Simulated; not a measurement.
**C: a two-dimensional strain map**

The task, for C: map the energy over biaxial and axial strain.

Program: an electronic-structure code. Level of theory: DFT PBE+D3(BJ), scalar-relativistic, plane waves, PAW. These are calculated values, not measurements.

## 1. The system as given

Symmetry: R-3m, No. 166, trigonal system. Conventional cell: a = 2.456 Å, b = 2.456 Å, c = 10.041 Å, α = 90.00°, β = 90.00°, γ = 120.00°. C (site symmetry 3m) is surrounded by 3 C at 1.42 Å.

Structure file:

```cif
data_structure
_symmetry_space_group_name_H-M 'R-3m:H'
_symmetry_Int_Tables_number 166
_cell_length_a 2.4561
_cell_length_b 2.4561
_cell_length_c 10.0410
_cell_angle_alpha 90.000
_cell_angle_beta 90.000
_cell_angle_gamma 120.000
_cell_volume 52.45
loop_
_atom_site_label
_atom_site_type_symbol
_atom_site_symmetry_multiplicity
_atom_site_Wyckoff_symbol
_atom_site_fract_x
_atom_site_fract_y
_atom_site_fract_z
_atom_site_occupancy
C1 C 6 c 0.33333 0.66667 0.83067 1
```

No relaxation comes first: the listed cell is the starting point.

## 2. The scan: a two-dimensional strain map

The cell is strained by p along both x and y and by q along z, with fractional coordinates fixed.

## 3. At p = -0.050, q = -0.050

Contents of input.yaml:

```yaml
crystal:
  lattice:
    - [1.1666250292, 0.6735512746, 3.1796602974]
    - [-1.1666250292, 0.6735512746, 3.1796602974]
    - [0.0, -1.3471025493, 3.1796602974]
  atoms:
    - { symbol: C, position: [0.164, 0.164, 0.164] }
    - { symbol: C, position: [0.836, 0.836, 0.836] }
basis:
  ecutwfc: 420
kpoints:
  mp_grid: { grid: [15, 15, 15] }
hamiltonian:
  xc: pbe
  dispersion: d3bj
scf:
  occupations: { method: gaussian, width: 0.05 }
output:
  forces: true
  stress: true
  eigenvalues: true
```

What it wrote (excerpt; [...] marks lines left out):

```text
Warning: RAYON_NUM_THREADS=1 ignored (pool sized by the plan → 1); use --threads N
[...]
Pseudopotentials: kind: paw
Pseudopotential: C, paw, valence charge 4, recommended cutoff 420 eV (normal), C.paw
Functional definition: PBE
[...]
Crystal: 2 atoms, lattice volume = 14.991 Å³
Basis set: ecut = 420 eV, 275 PW (Γ), FFT grids on a1−a3, a2−a3, a3, exchange–correlation on 32×32×48 points (8 copies of the dense FFT grid, shifted against one another)
Bands: 8, of which v1, the nominal top of the filled ones, is band 4 counted from 1 (3 counted from 0)
Symmetry: 12 space group operations
Space group: R-3m (ITA 166), of the structure as read, at distance tolerance 2.5e-5 Å
k-points: 344 of 3375
[...]
SCF iter   1: F=—  HF=-501.668549 eV  |F-HF|=—  |Δ(HF+E_count)|=         —  Δρ=5.44e-3  dr2=1.88e-3  ethr=1.77e-3  ⟨swp⟩=4.3  Hψ=18077  notcnv=0
[...]
SCF iter   6: F=-501.669367 eV  HF=-501.669367 eV  |F-HF|=1.59e-12  |Δ(HF+E_count)|=   2.79e-9  Δρ=2.36e-7  dr2=4.03e-12  ethr=7.61e-12  ⟨swp⟩=1.7  Hψ=8614  notcnv=0
[...]
SCF converged after 6 iterations
Free energy (F): -501.669367 eV
[...]
E sigma→0 (E₀):  -501.669367 eV
Fermi energy:    8.929508 eV
[...]
--- Forces (eV/Å), atoms counted from 1 ---
  atom   1  C      0.00000000    -0.00000000     0.74469287
  atom   2  C      0.00000000     0.00000000    -0.74469287
[...]
--- Stress (GPa, compression-positive) ---
       94.103021       0.000000      -0.000000
        0.000000      94.103021       0.000000
        0.000000       0.000000       2.084586
  P = ⅓ Tr σ = 63.4302 GPa (634.302 kbar)
--- Band table (eV; the first three rows and the last of 344) ---
  k-point 0: bands = ["-12.1293", "1.4778", "6.0765", "6.0765", "12.9528", "18.4806", "18.4806", "22.4129"]
[...]
```

It took 2.4 s on 1 thread of an x86-64 CPU, shared host; peak memory 0.37 GiB.

## 4. Point p = -0.050, q = 0.000

input.yaml, as its differences from that of step 3:

```diff
@@ -2,5 +2,5 @@
   lattice:
-    - [1.1666250292, 0.6735512746, 3.1796602974]
-    - [-1.1666250292, 0.6735512746, 3.1796602974]
-    - [0.0, -1.3471025493, 3.1796602974]
+    - [1.1666250292, 0.6735512746, 3.3470108394]
+    - [-1.1666250292, 0.6735512746, 3.3470108394]
+    - [0.0, -1.3471025493, 3.3470108394]
   atoms:
```

What it wrote (excerpt; [...] marks lines left out):

```text
Warning: RAYON_NUM_THREADS=1 ignored (pool sized by the plan → 1); use --threads N
[...]
[... 3 set-up lines as earlier in the session ...]
[...]
Crystal: 2 atoms, lattice volume = 15.780 Å³
Basis set: ecut = 420 eV, 299 PW (Γ), FFT grids on a1−a3, a2−a3, a3, exchange–correlation on 32×32×50 points (8 copies of the dense FFT grid, shifted against one another)
Bands: 8, of which v1, the nominal top of the filled ones, is band 4 counted from 1 (3 counted from 0)
[... 2 set-up lines as earlier in the session ...]
k-points: 344 of 3375
[...]
SCF iter   1: F=—  HF=-501.671349 eV  |F-HF|=—  |Δ(HF+E_count)|=         —  Δρ=4.91e-3  dr2=1.27e-3  ethr=1.77e-3  ⟨swp⟩=4.4  Hψ=18126  notcnv=0
[...]
SCF iter   6: F=-501.672414 eV  HF=-501.672414 eV  |F-HF|=1.31e-11  |Δ(HF+E_count)|=  1.72e-10  Δρ=4.18e-7  dr2=1.02e-11  ethr=8.35e-12  ⟨swp⟩=1.5  Hψ=8394  notcnv=0
[...]
SCF converged after 6 iterations
Free energy (F): -501.672414 eV
[...]
E sigma→0 (E₀):  -501.672414 eV
Fermi energy:    8.305940 eV
[...]
--- Forces (eV/Å), atoms counted from 1 ---
  atom   1  C      0.00000000    -0.00000000     0.79988010
  atom   2  C      0.00000000     0.00000000    -0.79988010
[...]
--- Stress (GPa, compression-positive) ---
       89.613966       0.000000       0.000000
       -0.000000      89.613966       0.000000
        0.000000       0.000000      -0.566004
  P = ⅓ Tr σ = 59.5540 GPa (595.540 kbar)
--- Band table (eV; the first three rows and the last of 344) ---
  k-point 0: bands = ["-12.6943", "0.5304", "5.4346", "5.4346", "11.8698", "17.8339", "17.8339", "21.8166"]
[...]
```

Run time: 2.6 s. Hardware: 1 thread of an x86-64 CPU, shared host; peak memory 0.36 GiB.

## 5. At p = -0.050, q = 0.050

input.yaml, as its differences from that of step 4:

```diff
@@ -2,5 +2,5 @@
   lattice:
-    - [1.1666250292, 0.6735512746, 3.3470108394]
-    - [-1.1666250292, 0.6735512746, 3.3470108394]
-    - [0.0, -1.3471025493, 3.3470108394]
+    - [1.1666250292, 0.6735512746, 3.5143613814]
+    - [-1.1666250292, 0.6735512746, 3.5143613814]
+    - [0.0, -1.3471025493, 3.5143613814]
   atoms:
```

What it wrote (excerpt; [...] marks lines left out):

```text
[...]
SCF converged after 6 iterations
Free energy (F): -501.666047 eV
[...]
E sigma→0 (E₀):  -501.666047 eV
Fermi energy:    7.739656 eV
[...]
--- Forces (eV/Å), atoms counted from 1 ---
  atom   1  C      0.00000000    -0.00000000     0.84977708
  atom   2  C     -0.00000000     0.00000000    -0.84977708
[...]
--- Stress (GPa, compression-positive) ---
       85.411321       0.000000       0.000000
        0.000000      85.411321       0.000000
        0.000000       0.000000      -1.865985
  P = ⅓ Tr σ = 56.3189 GPa (563.189 kbar)
--- Band table (eV; the first three rows and the last of 344) ---
  k-point 0: bands = ["-13.2206", "-0.2813", "4.8588", "4.8588", "10.9622", "17.2535", "17.2535", "21.2651"]
[...]
```

Run time: 2.7 s. Hardware: 1 thread of an x86-64 CPU, shared host; peak memory 0.37 GiB.

## 6. At p = 0.000, q = -0.050

input.yaml, as its differences from that of step 5:

```diff
@@ -2,5 +2,5 @@
   lattice:
-    - [1.1666250292, 0.6735512746, 3.5143613814]
-    - [-1.1666250292, 0.6735512746, 3.5143613814]
-    - [0.0, -1.3471025493, 3.5143613814]
+    - [1.2280263465, 0.7090013417, 3.1796602974]
+    - [-1.2280263465, 0.7090013417, 3.1796602974]
+    - [0.0, -1.4180026834, 3.1796602974]
   atoms:
```

What it wrote (excerpt; [...] marks lines left out):

```text
Warning: RAYON_NUM_THREADS=1 ignored (pool sized by the plan → 1); use --threads N
[...]
[... 3 set-up lines as earlier in the session ...]
[...]
Crystal: 2 atoms, lattice volume = 16.611 Å³
Basis set: ecut = 420 eV, 311 PW (Γ), FFT grids on a1−a3, a2−a3, a3, exchange–correlation on 36×36×48 points (8 copies of the dense FFT grid, shifted against one another)
Bands: 8, of which v1, the nominal top of the filled ones, is band 4 counted from 1 (3 counted from 0)
[... 1 set-up line as earlier in the session ...]
Space group: R-3m (ITA 166), of the structure as read, at distance tolerance 2.6e-5 Å
k-points: 344 of 3375
[...]
SCF iter   1: F=—  HF=-502.140839 eV  |F-HF|=—  |Δ(HF+E_count)|=         —  Δρ=2.14e-3  dr2=3.90e-4  ethr=1.77e-3  ⟨swp⟩=4.4  Hψ=17954  notcnv=0
[...]
SCF iter   6: F=-502.141838 eV  HF=-502.141838 eV  |F-HF|=1.86e-10  |Δ(HF+E_count)|=   5.49e-9  Δρ=2.12e-6  dr2=3.87e-10  ethr=1.75e-11  ⟨swp⟩=1.9  Hψ=8998  notcnv=0
[...]
SCF converged after 6 iterations
Free energy (F): -502.141838 eV
[...]
E sigma→0 (E₀):  -502.141838 eV
Fermi energy:    7.710967 eV
[...]
--- Forces (eV/Å), atoms counted from 1 ---
  atom   1  C      0.00000000     0.00000000     0.79998604
  atom   2  C     -0.00000000    -0.00000000    -0.79998604
[...]
--- Stress (GPa, compression-positive) ---
        4.961585       0.000000      -0.000000
        0.000000       4.961585      -0.000000
       -0.000000      -0.000000       2.124575
  P = ⅓ Tr σ = 4.0159 GPa (40.159 kbar)
--- Band table (eV; the first three rows and the last of 344) ---
  k-point 0: bands = ["-12.1230", "1.4068", "4.7233", "4.7233", "12.3515", "16.1543", "16.1543", "19.1553"]
[...]
```

It took 2.8 s on 1 thread of an x86-64 CPU, shared host; peak memory 0.36 GiB.

## 7. Point p = 0.000, q = 0.050

input.yaml, as its differences from that of step 6:

```diff
@@ -2,5 +2,5 @@
   lattice:
-    - [1.2280263465, 0.7090013417, 3.1796602974]
-    - [-1.2280263465, 0.7090013417, 3.1796602974]
-    - [0.0, -1.4180026834, 3.1796602974]
+    - [1.2280263465, 0.7090013417, 3.5143613814]
+    - [-1.2280263465, 0.7090013417, 3.5143613814]
+    - [0.0, -1.4180026834, 3.5143613814]
   atoms:
```

What it wrote (excerpt; [...] marks lines left out):

```text
[...]
SCF converged after 6 iterations
Free energy (F): -502.139601 eV
[...]
E sigma→0 (E₀):  -502.139601 eV
Fermi energy:    6.558677 eV
[...]
--- Forces (eV/Å), atoms counted from 1 ---
  atom   1  C      0.00000000    -0.00000000     0.91997255
  atom   2  C     -0.00000000     0.00000000    -0.91997255
[...]
--- Stress (GPa, compression-positive) ---
        4.722136       0.000000       0.000000
        0.000000       4.722136      -0.000000
        0.000000      -0.000000      -1.706426
  P = ⅓ Tr σ = 2.5793 GPa (25.793 kbar)
--- Band table (eV; the first three rows and the last of 344) ---
  k-point 0: bands = ["-13.1344", "-0.3003", "3.5750", "3.5750", "10.3926", "14.9982", "14.9982", "18.0936"]
[...]
```

Wall time 2.9 s (1 thread of an x86-64 CPU, shared host); peak memory 0.38 GiB.

## 8. p = 0.050, q = -0.050

input.yaml, as its differences from that of step 7:

```diff
@@ -2,5 +2,5 @@
   lattice:
-    - [1.2280263465, 0.7090013417, 3.5143613814]
-    - [-1.2280263465, 0.7090013417, 3.5143613814]
-    - [0.0, -1.4180026834, 3.5143613814]
+    - [1.2894276638, 0.7444514088, 3.1796602974]
+    - [-1.2894276638, 0.7444514088, 3.1796602974]
+    - [0.0, -1.4889028176, 3.1796602974]
   atoms:
```

What it wrote (excerpt; [...] marks lines left out):

```text
Warning: RAYON_NUM_THREADS=1 ignored (pool sized by the plan → 1); use --threads N
[...]
[... 3 set-up lines as earlier in the session ...]
[...]
Crystal: 2 atoms, lattice volume = 18.313 Å³
Basis set: ecut = 420 eV, 371 PW (Γ), exchange–correlation on 48×48×48 points (8 copies of the dense FFT grid, shifted against one another)
Bands: 8, of which v1, the nominal top of the filled ones, is band 4 counted from 1 (3 counted from 0)
[... 2 set-up lines as earlier in the session ...]
k-points: 344 of 3375
[...]
SCF iter   1: F=—  HF=-501.870949 eV  |F-HF|=—  |Δ(HF+E_count)|=         —  Δρ=2.10e-3  dr2=3.16e-4  ethr=1.77e-3  ⟨swp⟩=4.7  Hψ=17931  notcnv=0
[...]
SCF iter   6: F=-501.871740 eV  HF=-501.871740 eV  |F-HF|=1.08e-8  |Δ(HF+E_count)|=   9.18e-8  Δρ=9.10e-6  dr2=1.72e-8  ethr=1.25e-9  ⟨swp⟩=5.5  Hψ=13297  notcnv=0
[...]
SCF converged after 6 iterations
Free energy (F): -501.871740 eV
[...]
E sigma→0 (E₀):  -501.871740 eV
Fermi energy:    6.691761 eV
[...]
--- Forces (eV/Å), atoms counted from 1 ---
  atom   1  C      0.00000000     0.00000000     0.76691021
  atom   2  C      0.00000000    -0.00000000    -0.76691021
[...]
--- Stress (GPa, compression-positive) ---
      -50.195604       0.000000       0.000000
        0.000000     -50.195604       0.000000
        0.000000       0.000000       2.360733
  P = ⅓ Tr σ = -32.6768 GPa (-326.768 kbar)
--- Band table (eV; the first three rows and the last of 344) ---
  k-point 0: bands = ["-12.0948", "1.3093", "3.5847", "3.5847", "11.8044", "14.1293", "14.1293", "16.3284"]
[...]
```

It took 2.6 s on 1 thread of an x86-64 CPU, shared host; peak memory 0.38 GiB.

## 9. p = 0.050, q = 0.000

input.yaml, as its differences from that of step 8:

```diff
@@ -2,5 +2,5 @@
   lattice:
-    - [1.2894276638, 0.7444514088, 3.1796602974]
-    - [-1.2894276638, 0.7444514088, 3.1796602974]
-    - [0.0, -1.4889028176, 3.1796602974]
+    - [1.2894276638, 0.7444514088, 3.3470108394]
+    - [-1.2894276638, 0.7444514088, 3.3470108394]
+    - [0.0, -1.4889028176, 3.3470108394]
   atoms:
```

What it wrote (excerpt; [...] marks lines left out):

```text
[...]
SCF converged after 6 iterations
Free energy (F): -501.878185 eV
[...]
E sigma→0 (E₀):  -501.878185 eV
Fermi energy:    6.017185 eV
[...]
--- Forces (eV/Å), atoms counted from 1 ---
  atom   1  C      0.00000000    -0.00000000     0.83687982
  atom   2  C      0.00000000     0.00000000    -0.83687982
[...]
--- Stress (GPa, compression-positive) ---
      -47.429706       0.000000       0.000000
        0.000000     -47.429706      -0.000000
       -0.000000      -0.000000       0.011092
  P = ⅓ Tr σ = -31.6161 GPa (-316.161 kbar)
--- Band table (eV; the first three rows and the last of 344) ---
  k-point 0: bands = ["-12.5785", "0.4178", "3.0141", "3.0141", "10.7553", "13.5543", "13.5543", "15.7215"]
[...]
```

Run time: 3.2 s. Hardware: 1 thread of an x86-64 CPU, shared host; peak memory 0.38 GiB.

## 10. At p = 0.050, q = 0.050

input.yaml, as its differences from that of step 9:

```diff
@@ -2,5 +2,5 @@
   lattice:
-    - [1.2894276638, 0.7444514088, 3.3470108394]
-    - [-1.2894276638, 0.7444514088, 3.3470108394]
-    - [0.0, -1.4889028176, 3.3470108394]
+    - [1.2894276638, 0.7444514088, 3.5143613814]
+    - [-1.2894276638, 0.7444514088, 3.5143613814]
+    - [0.0, -1.4889028176, 3.5143613814]
   atoms:
```

What it wrote (excerpt; [...] marks lines left out):

```text
Warning: RAYON_NUM_THREADS=1 ignored (pool sized by the plan → 1); use --threads N
[...]
[... 3 set-up lines as earlier in the session ...]
[...]
Crystal: 2 atoms, lattice volume = 20.241 Å³
Basis set: ecut = 420 eV, 407 PW (Γ), FFT grids on a1−a3, a2−a3, a3, exchange–correlation on 36×36×54 points (8 copies of the dense FFT grid, shifted against one another)
Bands: 8, of which v1, the nominal top of the filled ones, is band 4 counted from 1 (3 counted from 0)
[... 1 set-up line as earlier in the session ...]
Space group: R-3m (ITA 166), of the structure as read, at distance tolerance 2.7e-5 Å
k-points: 344 of 3375
[...]
SCF iter   1: F=—  HF=-501.873919 eV  |F-HF|=—  |Δ(HF+E_count)|=         —  Δρ=2.75e-3  dr2=1.03e-3  ethr=1.77e-3  ⟨swp⟩=4.5  Hψ=17972  notcnv=0
[...]
SCF iter   6: F=-501.874068 eV  HF=-501.874068 eV  |F-HF|=8.49e-10  |Δ(HF+E_count)|=   1.25e-8  Δρ=3.24e-6  dr2=1.91e-9  ethr=1.03e-9  ⟨swp⟩=2.9  Hψ=10116  notcnv=0
[...]
SCF converged after 6 iterations
Free energy (F): -501.874068 eV
[...]
E sigma→0 (E₀):  -501.874068 eV
Fermi energy:    5.517095 eV
[...]
--- Forces (eV/Å), atoms counted from 1 ---
  atom   1  C      0.00000000     0.00000000     0.89609733
  atom   2  C      0.00000000    -0.00000000    -0.89609733
[...]
--- Stress (GPa, compression-positive) ---
      -44.965639      -0.000000      -0.000000
        0.000000     -44.965639       0.000000
        0.000000       0.000000      -1.246858
  P = ⅓ Tr σ = -30.3927 GPa (-303.927 kbar)
--- Band table (eV; the first three rows and the last of 344) ---
  k-point 0: bands = ["-13.0326", "-0.3458", "2.5018", "2.5018", "9.8789", "13.0384", "13.0384", "15.1823"]
[...]
```

Run time: 3 s. Hardware: 1 thread of an x86-64 CPU, shared host; peak memory 0.37 GiB.

## 11. Point p = -0.050, q = -0.025

input.yaml, as its differences from that of step 10:

```diff
@@ -2,5 +2,5 @@
   lattice:
-    - [1.2894276638, 0.7444514088, 3.5143613814]
-    - [-1.2894276638, 0.7444514088, 3.5143613814]
-    - [0.0, -1.4889028176, 3.5143613814]
+    - [1.1666250292, 0.6735512746, 3.2633355684]
+    - [-1.1666250292, 0.6735512746, 3.2633355684]
+    - [0.0, -1.3471025493, 3.2633355684]
   atoms:
```

What it wrote (excerpt; [...] marks lines left out):

```text
[...]
SCF converged after 6 iterations
Free energy (F): -501.672504 eV
[...]
E sigma→0 (E₀):  -501.672504 eV
Fermi energy:    8.610224 eV
[...]
--- Forces (eV/Å), atoms counted from 1 ---
  atom   1  C      0.00000000    -0.00000000     0.77332303
  atom   2  C     -0.00000000     0.00000000    -0.77332303
[...]
--- Stress (GPa, compression-positive) ---
       91.824217      -0.000000      -0.000000
       -0.000000      91.824217       0.000000
       -0.000000       0.000000       0.538133
  P = ⅓ Tr σ = 61.3955 GPa (613.955 kbar)
--- Band table (eV; the first three rows and the last of 344) ---
  k-point 0: bands = ["-12.4167", "0.9852", "5.7461", "5.7461", "12.3864", "18.1477", "18.1477", "22.1076"]
[...]
```

Wall time 2.5 s (1 thread of an x86-64 CPU, shared host); peak memory 0.37 GiB.

## 12. p = -0.050, q = 0.025

input.yaml, as its differences from that of step 11:

```diff
@@ -2,5 +2,5 @@
   lattice:
-    - [1.1666250292, 0.6735512746, 3.2633355684]
-    - [-1.1666250292, 0.6735512746, 3.2633355684]
-    - [0.0, -1.3471025493, 3.2633355684]
+    - [1.1666250292, 0.6735512746, 3.4306861104]
+    - [-1.1666250292, 0.6735512746, 3.4306861104]
+    - [0.0, -1.3471025493, 3.4306861104]
   atoms:
```

What it wrote (excerpt; [...] marks lines left out):

```text
Warning: RAYON_NUM_THREADS=1 ignored (pool sized by the plan → 1); use --threads N
[...]
[... 3 set-up lines as earlier in the session ...]
[...]
Crystal: 2 atoms, lattice volume = 16.175 Å³
Basis set: ecut = 420 eV, 299 PW (Γ), FFT grids on a1−a3, a2−a3, a3, exchange–correlation on 32×32×50 points (8 copies of the dense FFT grid, shifted against one another)
Bands: 8, of which v1, the nominal top of the filled ones, is band 4 counted from 1 (3 counted from 0)
[... 2 set-up lines as earlier in the session ...]
k-points: 344 of 3375
[...]
SCF iter   1: F=—  HF=-501.668768 eV  |F-HF|=—  |Δ(HF+E_count)|=         —  Δρ=4.64e-3  dr2=1.12e-3  ethr=1.77e-3  ⟨swp⟩=4.4  Hψ=18181  notcnv=0
[...]
SCF iter   6: F=-501.670022 eV  HF=-501.670022 eV  |F-HF|=7.96e-12  |Δ(HF+E_count)|=  4.48e-10  Δρ=9.67e-7  dr2=5.91e-11  ethr=2.76e-11  ⟨swp⟩=1.8  Hψ=8688  notcnv=0
[...]
SCF converged after 6 iterations
Free energy (F): -501.670022 eV
[...]
E sigma→0 (E₀):  -501.670022 eV
Fermi energy:    8.016163 eV
[...]
--- Forces (eV/Å), atoms counted from 1 ---
  atom   1  C      0.00000000    -0.00000000     0.82520336
  atom   2  C     -0.00000000     0.00000000    -0.82520336
[...]
--- Stress (GPa, compression-positive) ---
       87.474872      -0.000000      -0.000000
       -0.000000      87.474872       0.000000
       -0.000000       0.000000      -1.338772
  P = ⅓ Tr σ = 57.8703 GPa (578.703 kbar)
--- Band table (eV; the first three rows and the last of 344) ---
  k-point 0: bands = ["-12.9623", "0.1099", "5.1395", "5.1395", "11.3970", "17.5365", "17.5365", "21.5375"]
[...]
```

It took 2.7 s on 1 thread of an x86-64 CPU, shared host; peak memory 0.38 GiB.

## 13. Point p = -0.025, q = -0.050

input.yaml, as its differences from that of step 12:

```diff
@@ -2,5 +2,5 @@
   lattice:
-    - [1.1666250292, 0.6735512746, 3.4306861104]
-    - [-1.1666250292, 0.6735512746, 3.4306861104]
-    - [0.0, -1.3471025493, 3.4306861104]
+    - [1.1973256878, 0.6912763082, 3.1796602974]
+    - [-1.1973256878, 0.6912763082, 3.1796602974]
+    - [0.0, -1.3825526163, 3.1796602974]
   atoms:
```

What it wrote (excerpt; [...] marks lines left out):

```text
[...]
SCF converged after 6 iterations
Free energy (F): -502.016167 eV
[...]
E sigma→0 (E₀):  -502.016167 eV
Fermi energy:    8.282961 eV
[...]
--- Forces (eV/Å), atoms counted from 1 ---
  atom   1  C      0.00000000     0.00000000     0.78600569
  atom   2  C      0.00000000    -0.00000000    -0.78600569
[...]
--- Stress (GPa, compression-positive) ---
       45.899220      -0.000000       0.000000
        0.000000      45.899220      -0.000000
       -0.000000      -0.000000       2.139506
  P = ⅓ Tr σ = 31.3126 GPa (313.126 kbar)
--- Band table (eV; the first three rows and the last of 344) ---
  k-point 0: bands = ["-12.1298", "1.4458", "5.3690", "5.3690", "12.6440", "17.2764", "17.2764", "20.7179"]
[...]
```

Run time: 3.8 s. Hardware: 1 thread of an x86-64 CPU, shared host; peak memory 0.37 GiB.

## 14. p = -0.025, q = 0.000

input.yaml, as its differences from that of step 13:

```diff
@@ -2,5 +2,5 @@
   lattice:
-    - [1.1973256878, 0.6912763082, 3.1796602974]
-    - [-1.1973256878, 0.6912763082, 3.1796602974]
-    - [0.0, -1.3825526163, 3.1796602974]
+    - [1.1973256878, 0.6912763082, 3.3470108394]
+    - [-1.1973256878, 0.6912763082, 3.3470108394]
+    - [0.0, -1.3825526163, 3.3470108394]
   atoms:
```

What it wrote (excerpt; [...] marks lines left out):

```text
[...]
SCF converged after 6 iterations
Free energy (F): -502.019705 eV
[...]
E sigma→0 (E₀):  -502.019705 eV
Fermi energy:    7.678650 eV
[...]
--- Forces (eV/Å), atoms counted from 1 ---
  atom   1  C      0.00000000     0.00000000     0.84581165
  atom   2  C      0.00000000    -0.00000000    -0.84581165
[...]
--- Stress (GPa, compression-positive) ---
       43.636661       0.000000       0.000000
       -0.000000      43.636661      -0.000000
        0.000000      -0.000000      -0.497569
  P = ⅓ Tr σ = 28.9253 GPa (289.253 kbar)
--- Band table (eV; the first three rows and the last of 344) ---
  k-point 0: bands = ["-12.6732", "0.5127", "4.7473", "4.7473", "11.5690", "16.6508", "16.6508", "20.1505"]
[...]
```

It took 3.1 s on 1 thread of an x86-64 CPU, shared host; peak memory 0.35 GiB.

(Continued in part 2 of 2.)
